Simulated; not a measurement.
# Ti3C2: sliding across a plane

This session takes Ti3C2 and sets out to slide the crystal rigidly across a (0 0 1) plane.

Program: an electronic-structure code. Level of theory: DFT r2SCAN, scalar-relativistic, plane waves, PAW. These are calculated values, not measurements.

1 further run of the same task is left out (set aside as unsound or not needed). Runs told in other sessions of the task aren't counted.

## Step 1: The starting structure

It takes space group P6_3/mmc (No. 194, hexagonal). The conventional cell has a = 3.064 Å, b = 3.064 Å, c = 15.119 Å, α = 90.00°, β = 90.00°, γ = 120.00°. Ti (site symmetry 3m) has 3 C at 2.06 Å in its first shell of neighbours. Ti (site symmetry -3m) is surrounded by 6 C at 2.19 Å. Around C (site symmetry 3m) lie 6 Ti at 2.06 to 2.19 Å.

Coordinates:

```
CELL_PARAMETERS angstrom
-3.06405 0.00000 0.00000
-1.53202 -2.65354 0.00000
0.00000 0.00000 15.11852
ATOMIC_POSITIONS crystal
Ti 0.33333 0.33333 0.84420
Ti 0.66667 0.66667 0.34420
Ti 0.66667 0.66667 0.15580
Ti 0.33333 0.33333 0.65580
Ti 0.00000 0.00000 0.00000
Ti 0.00000 0.00000 0.50000
C 0.66667 0.66667 0.91416
C 0.33333 0.33333 0.41416
C 0.66667 0.66667 0.58584
C 0.33333 0.33333 0.08584
```

It goes back to an entry of the Materials Project, which need not be the stable form.

It is the result of an earlier relaxation at this level (volume 12.29 Å³/atom; gap on the mesh: none (metal)).

## Step 2: Zero of energy

Reference values: F = -16041.1494 eV; pressure 0.02 GPa; largest force 0.017 eV/Å; gap on the mesh none (metal). It was computed beforehand with the settings of the runs below.

## Step 3: Next: sliding across a plane

The cut lies on the cell's a–b face, a (0 0 1) plane of area 8.13 Å², between layers 1.30 Å apart (C below, Ti above); the cell is 15.1 Å thick. The cut runs through bonds; the cell's widest gap between layers lies elsewhere, and sliding there would cost far less. Vector c is tilted by f times 1·a + 0·b (length 3.064 Å) with the atoms' Cartesian places fixed: one unrelaxed fault per cell.

## Step 4: f = 0.200

File input.yaml:

```yaml
crystal:
  lattice:
    - [-3.0640472894, 0.0, 0.0]
    - [-1.5320236447, -2.653542791, 0.0]
    - [-0.6128094579, 0.0, 15.1185180878]
  atoms:
    - { symbol: Ti, position: [0.255914113, 0.3333333333, 0.3870961019] }
    - { symbol: Ti, position: [0.4892474463, 0.6666666667, 0.8870961019] }
    - { symbol: Ti, position: [0.526925887, 0.6666666667, 0.6987038981] }
    - { symbol: Ti, position: [0.2935925537, 0.3333333333, 0.1987038981] }
    - { symbol: Ti, position: [-0.10858, 0.0, 0.5429] }
    - { symbol: Ti, position: [-0.00858, 0.0, 0.0429] }
    - { symbol: C, position: [0.5752541411, 0.6666666667, 0.457062628] }
    - { symbol: C, position: [0.1419208077, 0.3333333333, 0.957062628] }
    - { symbol: C, position: [0.6409191923, 0.6666666667, 0.128737372] }
    - { symbol: C, position: [0.2075858589, 0.3333333333, 0.628737372] }
basis:
  ecutwfc: 500
kpoints:
  mp_grid: { grid: [14, 14, 3] }
hamiltonian:
  xc: r2scan
scf:
  occupations: { method: gaussian, width: 0.15 }
output:
  forces: true
  stress: true
  eigenvalues: true
```

Started as:

```console
$ dft run input.yaml --threads 2 --pin off --max-ram 5120MiB --backend cpu --events-out ev --progress --plain --runs-dir out
```

What it wrote:

```text
Warning: RAYON_NUM_THREADS=2 ignored (pool sized by the plan → 2); use --threads N
Engine: dft, x86_64-unknown-linux-gnu
Pseudopotentials: kind: paw
Pseudopotential: Ti, paw, valence charge 12, recommended cutoff 500 eV (meta_gga), Ti.paw
Pseudopotential: C, paw, valence charge 4, recommended cutoff 500 eV (meta_gga), C.paw
Functional definition: r2SCAN
  parameter k0 = 0.174
  parameter k1 = 0.065
  parameter a1 = 4.9479
  exchange = r2scan_x(k0 = k0, k1 = k1, a1 = a1)
  correlation = r2scan_c
Crystal: 10 atoms, lattice volume = 122.922 Å³
Basis set: ecut = 500 eV, 3153 PW (Γ), exchange–correlation on 96×96×480 points (64 copies of the dense FFT grid, shifted against one another)
Bands: 54, of which v1, the nominal top of the filled ones, is band 44 counted from 1 (43 counted from 0)
Symmetry: 1 space group operations
Space group: P1 (ITA 1), of the structure as read, at distance tolerance 5.0e-5 Å
k-points: 296 of 588 (time reversal used)
Non-local potential: Ti, projectors of the file, l = 0: 3, l = 1: 2, l = 2: 3, l = 3: 1
Non-local potential: C, projectors of the file, l = 0: 2, l = 1: 2, l = 2: 1
PAW form: soft (Blöchl's): semilocal exchange-correlation on the pseudo side does not see the compensation charge
PAW frozen core: Ti, regenerated for the run's functional (the file was generated under x = pbe(κ = 0.804, μ = 0.2195149727645171), c = pbe(β = 0.06672455060314922))
PAW frozen core: C, regenerated for the run's functional (the file was generated under x = pbe(κ = 0.804, μ = 0.2195149727645171), c = pbe(β = 0.06672455060314922))
PAW one-centre angular grid: Ti, 590 points (default); XC on 160 Gauss nodes
PAW one-centre angular grid: C, 302 points (default); XC on 239 of its mesh's 2573 points in the sphere
Initial density: superposition of atomic densities (neutral atoms: chi_scale 0, normalization atom), corrected by the library's trained network
Initial wavefunctions: pseudopotential atomic-orbital guess
Functional: x = r2scan, c = r2scan; τ floored in thin density (d = 2e-4 eV/Å³)
SCF iter   1: F=—  HF=-16039.523020 eV  |F-HF|=—  |Δ(HF+E_count)|=         —  Δρ=1.73e-2  dr2=6.35e-1  dr2_τ=6.78e-1  ethr=1.77e-3  ⟨swp⟩=4.6  Hψ=61424  notcnv=0
preconditioner: auto → Kerker (q_TF=auto, 2.580 Å⁻¹)  [metal: Δε(μ)=0.009 eV  Ē_g=6.271 eV  σ=0.150 eV  W_gap=0.03  n_scr=42 (ndim 8)  ℏωp=21.2 eV  f_vac=0.000  D(μ)=2.91/eV (n_scr^D=8)]
SCF iter   2: F=—  HF=-16039.745780 eV  |F-HF|=—  |Δ(HF+E_count)|=   2.23e-1  Δρ=6.79e-3  dr2=5.91e-2  dr2_τ=7.05e-3  ethr=7.21e-4  ⟨swp⟩=2.1  Hψ=27139  notcnv=0  defer=753
SCF iter   3: F=—  HF=-16039.754454 eV  |F-HF|=—  |Δ(HF+E_count)|=   8.67e-3  Δρ=4.28e-3  dr2=6.69e-2  dr2_τ=1.46e-3  ethr=6.71e-5  ⟨swp⟩=2.0  Hψ=21048  notcnv=0  defer=753
SCF iter   4: F=—  HF=-16039.756565 eV  |F-HF|=—  |Δ(HF+E_count)|=   2.11e-3  Δρ=2.58e-3  dr2=1.28e-2  dr2_τ=5.23e-4  ethr=6.71e-5  ⟨swp⟩=1.4  Hψ=15366  notcnv=0  defer=753
SCF iter   5: F=—  HF=-16039.758454 eV  |F-HF|=—  |Δ(HF+E_count)|=   1.89e-3  Δρ=1.49e-3  dr2=6.45e-3  dr2_τ=2.64e-4  ethr=1.46e-5  ⟨swp⟩=2.0  Hψ=20075  notcnv=0  defer=753
SCF iter   6: F=—  HF=-16039.758083 eV  |F-HF|=—  |Δ(HF+E_count)|=   3.71e-4  Δρ=5.38e-4  dr2=1.01e-3  dr2_τ=1.52e-5  ethr=7.33e-6  ⟨swp⟩=2.0  Hψ=17852  notcnv=0  defer=753
SCF iter   7: F=—  HF=-16039.758096 eV  |F-HF|=—  |Δ(HF+E_count)|=   1.34e-5  Δρ=2.82e-4  dr2=1.32e-4  dr2_τ=1.21e-5  ethr=1.14e-6  ⟨swp⟩=2.0  Hψ=19590  notcnv=0  defer=753
SCF iter   8: F=—  HF=-16039.758086 eV  |F-HF|=—  |Δ(HF+E_count)|=   9.89e-6  Δρ=1.24e-4  dr2=8.07e-5  dr2_τ=1.62e-6  ethr=1.50e-7  ⟨swp⟩=2.0  Hψ=20944  notcnv=0  defer=753
SCF iter   9: F=—  HF=-16039.758000 eV  |F-HF|=—  |Δ(HF+E_count)|=   8.62e-5  Δρ=7.04e-5  dr2=3.86e-5  dr2_τ=7.35e-7  ethr=9.17e-8  ⟨swp⟩=1.7  Hψ=17264  notcnv=0  defer=753
SCF iter  10: F=—  HF=-16039.758000 eV  |F-HF|=—  |Δ(HF+E_count)|=   3.37e-7  Δρ=4.34e-5  dr2=7.32e-6  dr2_τ=2.01e-7  ethr=4.38e-8  ⟨swp⟩=1.8  Hψ=16091  notcnv=0  defer=753
SCF iter  11: F=—  HF=-16039.757999 eV  |F-HF|=—  |Δ(HF+E_count)|=   3.49e-7  Δρ=1.61e-5  dr2=2.10e-6  dr2_τ=2.61e-8  ethr=8.32e-9  ⟨swp⟩=2.0  Hψ=18151  notcnv=0  defer=753
SCF iter  12: F=—  HF=-16039.757999 eV  |F-HF|=—  |Δ(HF+E_count)|=   3.48e-8  Δρ=7.48e-6  dr2=5.00e-7  dr2_τ=5.23e-9  ethr=2.39e-9  ⟨swp⟩=1.4  Hψ=15477  notcnv=0  defer=753
SCF iter  13: F=—  HF=-16039.757999 eV  |F-HF|=—  |Δ(HF+E_count)|=   1.24e-9  Δρ=4.39e-6  dr2=1.46e-7  dr2_τ=3.12e-9  ethr=5.68e-10  ⟨swp⟩=1.9  Hψ=16285  notcnv=0  defer=753
SCF iter  14: F=-16039.757999 eV  HF=-16039.757999 eV  |F-HF|=1.21e-8  |Δ(HF+E_count)|=   3.14e-9  Δρ=2.56e-6  dr2=1.74e-8  dr2_τ=8.92e-10  ethr=1.14e-10  ⟨swp⟩=10.8  Hψ=56083  notcnv=0
SCF 1 converged in 14 iterations: F = -16039.757999 eV  dr2 = 1.74e-8
SCF converged after 14 iterations
Free energy (F): -16039.757999 eV
Harris-Foulkes:  -16039.757999 eV  (|F-HF|=1.21e-8)
Internal energy: -16039.724853 eV  (E = F + TS)
E sigma→0 (E₀):  -16039.741426 eV
Entropy (-TS):   -0.033147 eV (-3.315 meV/atom)
Fermi energy:    13.704867 eV
--- Per-component energies (eV) ---
  E_band       = -937.556907
  E_kinetic    = 2005.486748
  E_local      = -5760.789045  (includes V_loc(G=0)·N_el)
  E_nonlocal   = 142.763877
  E_hartree    = 2389.726388
  E_xc         = -755.773815
  E_vxc        = -1070.239553  (∫ρ·V_xc dr)
  E_paw        = -6740.823853  (= ΣΔE_a)
  E_vpaw       = -1102.918791  (= ΣTr[D̂ρ^β])
  E_aug_tail   = 0.000558  (compensation charges beyond the density's cutoff)
  E_vtau       = 68.686271  (kinetic-family band-sum trace: ∫τ·v_τ [+ j·A + Jᵃ·Aᵃ] dr)
  E_ewald      = -7318.695873
  E_core_change = -1.619838  (= ΣΔE_core)
  E_smearing   = -0.033147  (= −TS)
  E_closure    = -0.000000  (closes the sum)
  Σ components = -16039.757999   (vs F -16039.757999, Δ=0.00e0)
--- Forces (eV/Å), atoms counted from 1 ---
  atom   1  Ti    -0.00273738     0.00753660    -0.03331331
  atom   2  Ti    -0.59105055     0.11664747    -0.98113551
  atom   3  Ti    -0.00769367    -0.00551328     0.08773599
  atom   4  Ti    -0.00888364     0.18877493     0.12765544
  atom   5  Ti     0.01038824    -0.00136363     0.00218597
  atom   6  Ti     4.13098039     1.62359278     3.50920156
  atom   7  C     -0.00547560    -0.00631203     0.00641658
  atom   8  C     -3.78383434    -1.76439151    -2.68285802
  atom   9  C      0.26576762    -0.16734945    -0.02455990
  atom  10  C     -0.00746248     0.00835044    -0.01135990
  max |Σ_I F_I| component: 3.11e-5 eV/Å
--- Stress (GPa, compression-positive) ---
        2.857953       1.022316       8.681207
        1.022317       2.528937       2.876515
        8.681207       2.876514       7.500469
  P = ⅓ Tr σ = 4.2958 GPa (42.958 kbar)
--- Band table (eV; the first three rows and the last of 296) ---
  k-point 0: bands = ["-45.7222", "-45.7019", "-45.6940", "-45.6471", "-45.5438", "-45.3973", "-21.2835", "-21.1435", "-21.1369", "-20.9249", "-20.7314", "-20.7214", "-20.7129", "-20.7015", "-20.6973", "-20.6964", "-20.6926", "-20.6888", "-20.6315", "-20.5842", "-20.5600", "-20.5592", "-20.4782", "-20.4114", "0.6945", "0.7710", "2.1526", "2.2956", "7.3912", "7.8318", "9.5152", "10.2060", "10.4326", "10.4360", "10.5286", "10.9367", "11.2130", "11.4316", "11.4420", "11.6503", "11.6537", "11.8784", "13.7963", "14.1718", "14.1860", "14.2283", "14.2577", "14.3936", "14.8722", "14.9989", "15.1410", "15.1936", "15.2707", "15.3421"]
  k-point 1: bands = ["-45.7220", "-45.7030", "-45.6930", "-45.6472", "-45.5438", "-45.3973", "-21.2666", "-21.2154", "-21.0506", "-20.9650", "-20.7274", "-20.7213", "-20.7129", "-20.7011", "-20.6964", "-20.6948", "-20.6922", "-20.6828", "-20.6314", "-20.5889", "-20.5600", "-20.5592", "-20.4782", "-20.4115", "0.7112", "0.7522", "2.1844", "2.2652", "7.4837", "7.6996", "9.7055", "10.1300", "10.3883", "10.4339", "10.4368", "10.8740", "11.2615", "11.4381", "11.5957", "11.6467", "11.6485", "11.8079", "13.8226", "14.1343", "14.2043", "14.2153", "14.2647", "14.3782", "14.8826", "15.0117", "15.1667", "15.2093", "15.2717", "15.3195"]
  k-point 2: bands = ["-45.7195", "-45.6992", "-45.6915", "-45.6445", "-45.5419", "-45.3952", "-21.2764", "-21.1379", "-21.1344", "-20.9251", "-20.7513", "-20.7359", "-20.7253", "-20.7171", "-20.7138", "-20.7061", "-20.6995", "-20.6810", "-20.6428", "-20.5841", "-20.5754", "-20.5627", "-20.4847", "-20.4232", "0.7835", "0.8567", "2.1946", "2.3293", "7.5113", "7.9403", "9.4258", "10.1110", "10.3555", "10.4671", "10.6409", "10.8669", "11.0540", "11.3131", "11.4182", "11.6292", "11.7008", "11.9075", "13.8131", "14.0657", "14.1776", "14.2477", "14.2835", "14.3518", "14.7556", "14.8701", "15.0711", "15.1281", "15.3097", "15.4003"]
  k-point 295: bands = ["-45.6682", "-45.6467", "-45.6427", "-45.5964", "-45.5050", "-45.3506", "-21.1665", "-21.1505", "-21.1297", "-21.1093", "-21.0728", "-21.0295", "-20.9862", "-20.9216", "-20.8191", "-20.8134", "-20.8057", "-20.7906", "-20.7795", "-20.7762", "-20.6998", "-20.6208", "-20.6017", "-20.4667", "2.5457", "2.6399", "2.9443", "3.0973", "7.7216", "7.7970", "9.1756", "9.2846", "10.0332", "10.2825", "10.4277", "10.4498", "10.6513", "10.6891", "11.2484", "11.5340", "11.8816", "12.2798", "12.4000", "12.4143", "14.1141", "14.2868", "15.1798", "15.7315", "15.9314", "15.9407", "15.9944", "16.1765", "16.3629", "16.4340"]
```

Run time: 5.9 min. Hardware: 2 threads of Intel Xeon at 2.50GHz (Skylake/Cascade Lake), shared host; peak memory 1.9 GiB.

(Part 1 of 2 ends here.)
